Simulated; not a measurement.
**BCl3 + BHCl2: a complex and its separated parts**

Aim: how far the complex at one end of a reaction step lies below its separated, relaxed parts, level by level.

Computed with an electronic-structure code, Gaussian basis. Level: PBE0-D4/def2-TZVP structures, single points in def2-TZVPP, no counterpoise correction.

Levels: SPW92, PBE-D4, BLYP-D4, r2SCAN-D4, B97M-V, PBE0-D4, B3LYP-D4, r2SCAN0-D4, BHLYP-D4, CAM-B3LYP-D4, wB97X-V, wB97M-V, B2PLYP, PBE-QIDH, RPA on PBE, Hartree-Fock, MP2, CCSD, CCSD(T).

Correlated methods freeze the cores. B3LYP uses VWN-RPA correlation. B2PLYP carries no dispersion term here.

94 further runs of the same task are left out: 94 set aside as unsound or not needed.

## (1) Where the work starts

The complex: 8 atoms, charge 0, spin multiplicity 1.

Atoms are counted from 1 here; the program's logs count them from 0.

Bond lengths: B1–Cl2 1.740 Å, B1–Cl3 1.736 Å, B1–Cl4 1.736 Å, B5–H6 1.188 Å, B5–Cl7 1.733 Å, B5–Cl8 1.733 Å. Angles: Cl2–B1–Cl3 119.9°, Cl2–B1–Cl4 119.9°, Cl3–B1–Cl4 120.3°, H6–B5–Cl7 119.5°, H6–B5–Cl8 119.5°, Cl7–B5–Cl8 121.1°.

Geometry (Å):

```
B    -1.3172   -1.2079   -0.3439
Cl   -1.1413   -1.0821    1.3821
Cl   -0.3781   -2.3710   -1.2259
Cl   -2.4247   -0.1636   -1.1783
B     1.2655    1.1637    0.2302
H     0.8284    0.7952   -0.8112
Cl    0.5640    2.5442    1.0080
Cl    2.6035    0.3213    0.9391
```

Its parts: BCl3 holds atoms 1, 2, 3, 4; BHCl2 holds atoms 5, 6, 7, 8. Each part counts its atoms afresh in its own runs.

## (2) Relaxing BCl3 alone

Contents of relax-a/in.yaml:

```yaml
crystal:
  periodic: [false, false, false]
  atoms:
    - {symbol: B, position_ang: [-1.317242, -1.207892, -0.343949]}
    - {symbol: Cl, position_ang: [-1.141295, -1.082117, 1.382150]}
    - {symbol: Cl, position_ang: [-0.378110, -2.371014, -1.225903]}
    - {symbol: Cl, position_ang: [-2.424712, -0.163553, -1.178342]}
basis:
  gaussian: {orbitals: def2-TZVP}
hamiltonian: {xc: pbe0, dispersion: d4}
relax: {f_tol: 0.005, max_steps: 200}
```

Started as:

```console
dft run in.yaml --threads 8 --pin off --events-out ev --progress --plain --max-ram 19148MiB
```

Output:

```text
Functional definition: PBE0
  name "PBE0"
  cite "Adamo & Barone, J. Chem. Phys. 110, 6158 (1999) doi:10.1063/1.478522"
  cite "Perdew, Burke & Ernzerhof, Phys. Rev. Lett. 77, 3865 (1996) doi:10.1103/PhysRevLett.77.3865"
  parent pbe
  parameter a = 0.25
  parameter kappa = 0.804
  parameter beta = 0.06672455060314922
  exchange = (1 - a)*pbe_x(kappa = kappa, mu = beta*pi^2/3) + a*exact_x
  correlation = pbe_c(beta = beta)
973 factors; their error is unknown
mean field evaluation 1: about -38235.1003 eV, gradient 1.4e1 eV
mean field evaluation 2: about -38235.1994 eV, gradient 1.3e1 eV
mean field evaluation 4: about -38235.5803 eV, gradient 6.5e-1 eV
mean field evaluation 8: about -38235.6963 eV, gradient 4.6e-3 eV
mean field -38235.69628388 eV, -1405.1359213470 hartree, gradient 2.5e-5 eV, S^2 0.000000; 0 other end points of the search recorded, 0 dependent functions left out
the calculation of the forces begins
reference -38235.69630931 eV, -1405.1359222815 hartree; 28, 28 occupied and 114, 114 virtual orbitals, 973 factors
relax step   1: F+E_penalty+E_count = -38235.81088812 eV  Δ(F+E_penalty+E_count) = +0.000e0 eV  max|allowed force component| = 8.612e-2 eV/Å  Δτ_max = 0.0000 Å  (23 SCF iters, accepted)
these checks for a lower state are left out or cut short: starts, cluster_reference, orbital_swaps, neighbouring_geometries, increment
973 factors; their error is unknown
mean field evaluation 16: about -38235.3266 eV, gradient 2.6e-3 eV
mean field -38235.43995386 eV, -1405.1265013924 hartree, gradient 6.7e-6 eV, S^2 0.000000; 0 other end points of the search recorded, 0 dependent functions left out
the calculation of the forces begins
reference -38235.43997921 eV, -1405.1265023237 hartree; 28, 28 occupied and 114, 114 virtual orbitals, 973 factors
relax step   2: F+E_penalty+E_count = -38235.55456692 eV  Δ(F+E_penalty+E_count) = +2.563e-1 eV  max|allowed force component| = 1.482e0 eV/Å  Δτ_max = 0.1950 Å  (31 SCF iters, rejected (line search))
these checks for a lower state are left out or cut short: starts, cluster_reference, orbital_swaps, neighbouring_geometries, increment
973 factors; their error is unknown
mean field -38235.69645752 eV, -1405.1359277279 hartree, gradient 5.6e-6 eV, S^2 0.000000; 0 other end points of the search recorded, 0 dependent functions left out
the calculation of the forces begins
reference -38235.69648295 eV, -1405.1359286623 hartree; 28, 28 occupied and 114, 114 virtual orbitals, 973 factors
relax step   3: F+E_penalty+E_count = -38235.81106177 eV  Δ(F+E_penalty+E_count) = -1.736e-4 eV  max|allowed force component| = 3.655e-3 eV/Å  Δτ_max = 0.0037 Å  (28 SCF iters, accepted)
973 factors; their error is unknown
mean field evaluation 32: about -38235.1996 eV, gradient 1.3e1 eV
mean field -38235.69645752 eV, -1405.1359277279 hartree, gradient 5.6e-6 eV, S^2 0.000000; 1 other end points of the search recorded, 0 dependent functions left out
the calculation of the forces begins
reference -38235.69648295 eV, -1405.1359286623 hartree; 28, 28 occupied and 114, 114 virtual orbitals, 973 factors
Total energy: -38235.81108720 eV, -1405.1401402910 hartree
Atom 0 at    -1.315201    -1.206179    -0.341448 Å, force     0.001831    -0.002899     0.000557 eV/Å
Atom 1 at    -1.142130    -1.082297     1.382568 Å, force     0.001882    -0.001918    -0.001333 eV/Å
Atom 2 at    -0.379488    -2.371008    -1.227699 Å, force    -0.000542     0.001584     0.003655 eV/Å
Atom 3 at    -2.424540    -0.165092    -1.179466 Å, force    -0.003171     0.003233    -0.002879 eV/Å
Dipole moment:    -0.000078     0.000113    -0.000000 e Å
```

Run time: 9.5 s. Hardware: 8 threads of Intel Xeon at 2.50GHz, shared host; peak memory 0.61 GiB.

Relaxation path: (the energy doesn't fall at every step)

```tsv
step	energy from step 1 (eV)	largest force component (eV/Å)
1	0.0000	0.0861
2	0.2563	1.4821
3	-0.0002	0.0037
```

Distances of close pairs at the start and the end, largest changes first:

```tsv
bond	before (Å)	after (Å)	change (Å)
B1–Cl2	1.740	1.737	-0.002
B1–Cl3	1.736	1.737	+0.001
B1–Cl4	1.736	1.737	+0.001
```

## (3) Relaxing BHCl2 alone

Contents of relax-b/in.yaml:

```yaml
crystal:
  periodic: [false, false, false]
  atoms:
    - {symbol: B, position_ang: [1.265456, 1.163724, 0.230171]}
    - {symbol: H, position_ang: [0.828398, 0.795185, -0.811186]}
    - {symbol: Cl, position_ang: [0.563993, 2.544240, 1.007963]}
    - {symbol: Cl, position_ang: [2.603510, 0.321329, 0.939094]}
basis:
  gaussian: {orbitals: def2-TZVP}
hamiltonian: {xc: pbe0, dispersion: d4}
relax: {f_tol: 0.005, max_steps: 200}
```

Started as:

```console
dft run in.yaml --threads 8 --pin off --events-out ev --progress --plain --max-ram 19148MiB
```

Output, shortened:

```text
[... 5 set-up lines as earlier in the session ...]
[...]
749 factors; their error is unknown
[...]
mean field -25731.60781310 eV, -945.6191456213 hartree, gradient 8.0e-5 eV, S^2 0.000000; 0 other end points of the search recorded, 0 dependent functions left out
[...]
Total energy: -25731.67421995 eV, -945.6215860278 hartree
Atom 0 at     1.266345     1.164732     0.225885 Å, force    -0.001028    -0.000222    -0.002876 eV/Å
Atom 1 at     0.826802     0.793688    -0.812274 Å, force     0.000630     0.000357     0.001796 eV/Å
Atom 2 at     0.565720     2.543005     1.010624 Å, force    -0.001966     0.002256     0.000569 eV/Å
Atom 3 at     2.602491     0.323053     0.941807 Å, force     0.002363    -0.002391     0.000511 eV/Å
Dipole moment:    -0.034473    -0.029142    -0.081421 e Å
```

It took 7 s on 8 threads of Intel Xeon at 2.50GHz, shared host; peak memory 0.61 GiB.

Step by step: (the energy doesn't fall at every step)

```tsv
step	energy from step 1 (eV)	largest force component (eV/Å)
1	0.0000	0.0931
2	0.0053	0.2103
3	-0.0001	0.0661
4	-0.0002	0.0029
```

Distances of close pairs at the start and the end, largest changes first:

```tsv
bond	before (Å)	after (Å)	change (Å)
B1–H2	1.188	1.187	-0.001
B1–Cl4	1.733	1.734	+0.001
B1–Cl3	1.733	1.734	+0.001
```

## (4) SPW92/def2-TZVPP

Contents of parta/in.yaml:

```yaml
crystal:
  periodic: [false, false, false]
  atoms:
    - {symbol: B, position_ang: [-1.315201, -1.206179, -0.341448]}
    - {symbol: Cl, position_ang: [-1.142130, -1.082297, 1.382568]}
    - {symbol: Cl, position_ang: [-0.379488, -2.371008, -1.227699]}
    - {symbol: Cl, position_ang: [-2.424540, -0.165092, -1.179466]}
basis:
  gaussian: {orbitals: def2-TZVPP}
hamiltonian: {xc: lda}
```

Contents of partb/in.yaml:

```yaml
crystal:
  periodic: [false, false, false]
  atoms:
    - {symbol: B, position_ang: [1.266345, 1.164732, 0.225885]}
    - {symbol: H, position_ang: [0.826802, 0.793688, -0.812274]}
    - {symbol: Cl, position_ang: [0.565720, 2.543005, 1.010624]}
    - {symbol: Cl, position_ang: [2.602491, 0.323053, 0.941807]}
basis:
  gaussian: {orbitals: def2-TZVPP}
hamiltonian: {xc: lda}
```

Each run has its own folder and the same command.

Started as:

```console
dft run in.yaml --threads 8 --pin off --events-out ev --progress --plain --max-ram 19148MiB
```

parta printed, shortened:

```text
Functional definition: SPW92
  name "SPW92"
  cite "Dirac, Proc. Camb. Phil. Soc. 26, 376 (1930) doi:10.1017/S0305004100016108"
  cite "Slater, Phys. Rev. 81, 385 (1951) doi:10.1103/PhysRev.81.385"
  cite "Perdew & Wang, Phys. Rev. B 45, 13244 (1992) doi:10.1103/PhysRevB.45.13244"
[...]
1051 factors; their error is unknown
[...]
mean field -38120.28434081 eV, -1400.8946106680 hartree, gradient 3.7e-5 eV, S^2 0.000000; 0 other end points of the search recorded, 0 dependent functions left out
reference -38120.28437263 eV, -1400.8946118373 hartree; 28, 28 occupied and 129, 129 virtual orbitals, 1051 factors
Total energy: -38120.28437263 eV, -1400.8946118373 hartree
```

Log of partb, shortened:

```text
[... 5 set-up lines as earlier in the session ...]
[...]
816 factors; their error is unknown
[...]
mean field -25652.00961683 eV, -942.6939658619 hartree, gradient 9.5e-6 eV, S^2 0.000000; 0 other end points of the search recorded, 0 dependent functions left out
reference -25652.00964820 eV, -942.6939670147 hartree; 20, 20 occupied and 109, 109 virtual orbitals, 816 factors
Total energy: -25652.00964820 eV, -942.6939670147 hartree
```

Times: 1.2 s (parta), 0.96 s (partb) on 8 threads of Intel Xeon at 2.50GHz, shared host; peak memory 0.61 GiB.

## (5) PBE-D4/def2-TZVPP

Each input of step 4 (parta, partb) changes in the same lines:

```diff
-hamiltonian: {xc: lda}
+hamiltonian: {xc: pbe, dispersion: d4}
```

The same command starts each run, in its folder.

Started as:

```console
dft run in.yaml --threads 8 --pin off --events-out ev --progress --plain --max-ram 19148MiB
```

Log of parta, shortened:

```text
Functional definition: PBE
  name "PBE"
[... 2 set-up lines as earlier in the session ...]
[...]
1051 factors; their error is unknown
[...]
mean field -38232.58417496 eV, -1405.0215534536 hartree, gradient 6.0e-5 eV, S^2 0.000000; 0 other end points of the search recorded, 0 dependent functions left out
reference -38232.58420911 eV, -1405.0215547083 hartree; 28, 28 occupied and 129, 129 virtual orbitals, 1051 factors
Total energy: -38232.72021569 eV, -1405.0265528580 hartree
```

Output in partb, shortened:

```text
[... 4 set-up lines as earlier in the session ...]
[...]
816 factors; their error is unknown
[...]
mean field -25729.42655425 eV, -945.5389858370 hartree, gradient 1.7e-5 eV, S^2 0.000000; 0 other end points of the search recorded, 0 dependent functions left out
reference -25729.42658780 eV, -945.5389870698 hartree; 20, 20 occupied and 109, 109 virtual orbitals, 816 factors
Total energy: -25729.50583639 eV, -945.5418994020 hartree
```

They took 1.5 s (parta), 1 s (partb) on 8 threads of Intel Xeon at 2.50GHz, shared host; peak memory 0.61 GiB.

## (6) BLYP-D4/def2-TZVPP

The same edit goes into each in.yaml of step 5 (parta, partb):

```diff
-hamiltonian: {xc: pbe, dispersion: d4}
+hamiltonian: {xc: {name: BLYP}, dispersion: d4}
```

One command serves all of them, each in its own folder.

Started as:

```console
dft run in.yaml --threads 8 --pin off --events-out ev --progress --plain --max-ram 19148MiB
```

Output in parta, shortened:

```text
Functional definition: BLYP
  name "BLYP"
  cite "Becke, Phys. Rev. A 38, 3098 (1988) doi:10.1103/PhysRevA.38.3098"
  cite "Lee, Yang & Parr, Phys. Rev. B 37, 785 (1988) doi:10.1103/PhysRevB.37.785"
[...]
1051 factors; their error is unknown
[...]
mean field -38248.36056364 eV, -1405.6013250439 hartree, gradient 4.5e-5 eV, S^2 0.000000; 0 other end points of the search recorded, 0 dependent functions left out
reference -38248.36088341 eV, -1405.6013367953 hartree; 28, 28 occupied and 129, 129 virtual orbitals, 1051 factors
Total energy: -38248.66405805 eV, -1405.6124782578 hartree
```

Output in partb, shortened:

```text
[... 4 set-up lines as earlier in the session ...]
[...]
816 factors; their error is unknown
[...]
mean field -25740.30529730 eV, -945.9387722702 hartree, gradient 3.5e-5 eV, S^2 0.000000; 0 other end points of the search recorded, 0 dependent functions left out
reference -25740.30559686 eV, -945.9387832787 hartree; 20, 20 occupied and 109, 109 virtual orbitals, 816 factors
Total energy: -25740.48441882 eV, -945.9453548646 hartree
```

Times: 1.3 s (parta), 0.86 s (partb) on 8 threads of Intel Xeon at 2.50GHz, shared host; peak memory 0.61 GiB.

## (7) r2SCAN-D4/def2-TZVPP

Each input of step 6 (parta, partb) changes in the same lines:

```diff
-hamiltonian: {xc: {name: BLYP}, dispersion: d4}
+hamiltonian: {xc: r2scan, dispersion: d4}
```

One command serves all of them, each in its own folder.

Started as:

```console
dft run in.yaml --threads 8 --pin off --events-out ev --progress --plain --max-ram 19148MiB
```

Output in parta, shortened:

```text
Functional definition: r2SCAN
  name "r2SCAN"
  cite "Furness, Kaplan, Ning, Perdew & Sun, J. Phys. Chem. Lett. 11, 8208 (2020) doi:10.1021/acs.jpclett.0c02405"
  cite "Furness, Kaplan, Ning, Perdew & Sun, J. Phys. Chem. Lett. 11, 9248 (2020) doi:10.1021/acs.jpclett.0c03077"
  parent r2scan
[...]
1051 factors; their error is unknown
[...]
mean field -38246.08836919 eV, -1405.5178234379 hartree, gradient 3.7e-5 eV, S^2 0.000000; 0 other end points of the search recorded, 0 dependent functions left out
reference -38246.08837787 eV, -1405.5178237568 hartree; 28, 28 occupied and 129, 129 virtual orbitals, 1051 factors
Total energy: -38246.11730499 eV, -1405.5188868089 hartree
```

partb printed, shortened:

```text
[... 5 set-up lines as earlier in the session ...]
[...]
816 factors; their error is unknown
[...]
mean field -25738.71213876 eV, -945.8802247738 hartree, gradient 3.2e-5 eV, S^2 0.000000; 0 other end points of the search recorded, 0 dependent functions left out
reference -25738.71214749 eV, -945.8802250944 hartree; 20, 20 occupied and 109, 109 virtual orbitals, 816 factors
Total energy: -25738.72907745 eV, -945.8808472589 hartree
```

Wall times: 2.2 s (parta), 2 s (partb) on 8 threads of Intel Xeon at 2.50GHz, shared host; peak memory 0.61 GiB.

## (8) B97M-V/def2-TZVPP

Each input of step 7 (parta, partb) changes in the same lines:

```diff
-hamiltonian: {xc: r2scan, dispersion: d4}
+hamiltonian: {xc: {name: B97M-V}}
```

The same command starts each run, in its folder.

Started as:

```console
dft run in.yaml --threads 8 --pin off --events-out ev --progress --plain --max-ram 19148MiB
```

parta printed, shortened:

```text
Functional definition: B97M-V
  name "B97M-V"
  cite "Mardirossian & Head-Gordon, J. Chem. Phys. 142, 074111 (2015) doi:10.1063/1.4907719"
  cite "Becke, J. Chem. Phys. 107, 8554 (1997) doi:10.1063/1.475007"
  cite "Vydrov & Van Voorhis, J. Chem. Phys. 133, 244103 (2010) doi:10.1063/1.3521275"
  # Of w^i u^j: cxij and so on, Table III.
[...]
  gx(w, u) = cx00 + cx01*u + cx02*u^2 + (cx10 + cx11*u)*w
[...]
  gos(w, u) = cos00 + cos01*u + cos03*u^3 + cos10*w + cos32*w^3*u^2
[...]
      + integral(e_c_pw_mod_opposite_spin*gos(b97_w_opposite, b97_u_opposite)) + vv10(b, c)
1051 factors; their error is unknown
[...]
mean field -38239.59909591 eV, -1405.2793470435 hartree, gradient 3.1e-5 eV, S^2 0.000000; 0 other end points of the search recorded, 0 dependent functions left out
reference -38239.59914204 eV, -1405.2793487387 hartree; 28, 28 occupied and 129, 129 virtual orbitals, 1051 factors
Total energy: -38239.59914204 eV, -1405.2793487387 hartree
```

partb printed, shortened:

```text
[... 5 set-up lines as earlier in the session ...]
  # Of w^i u^j: cxij and so on, Table III.
[...]
  gx(w, u) = cx00 + cx01*u + cx02*u^2 + (cx10 + cx11*u)*w
[...]
  gos(w, u) = cos00 + cos01*u + cos03*u^3 + cos10*w + cos32*w^3*u^2
[...]
      + integral(e_c_pw_mod_opposite_spin*gos(b97_w_opposite, b97_u_opposite)) + vv10(b, c)
816 factors; their error is unknown
[...]
mean field -25734.67141607 eV, -945.7317309538 hartree, gradient 4.6e-5 eV, S^2 0.000000; 0 other end points of the search recorded, 0 dependent functions left out
reference -25734.67146174 eV, -945.7317326320 hartree; 20, 20 occupied and 109, 109 virtual orbitals, 816 factors
Total energy: -25734.67146174 eV, -945.7317326320 hartree
```

Times: 3.6 s (parta), 2.4 s (partb) on 8 threads of Intel Xeon at 2.50GHz, shared host; peak memory 0.61 GiB.

(Continued in part 2 of 3.)
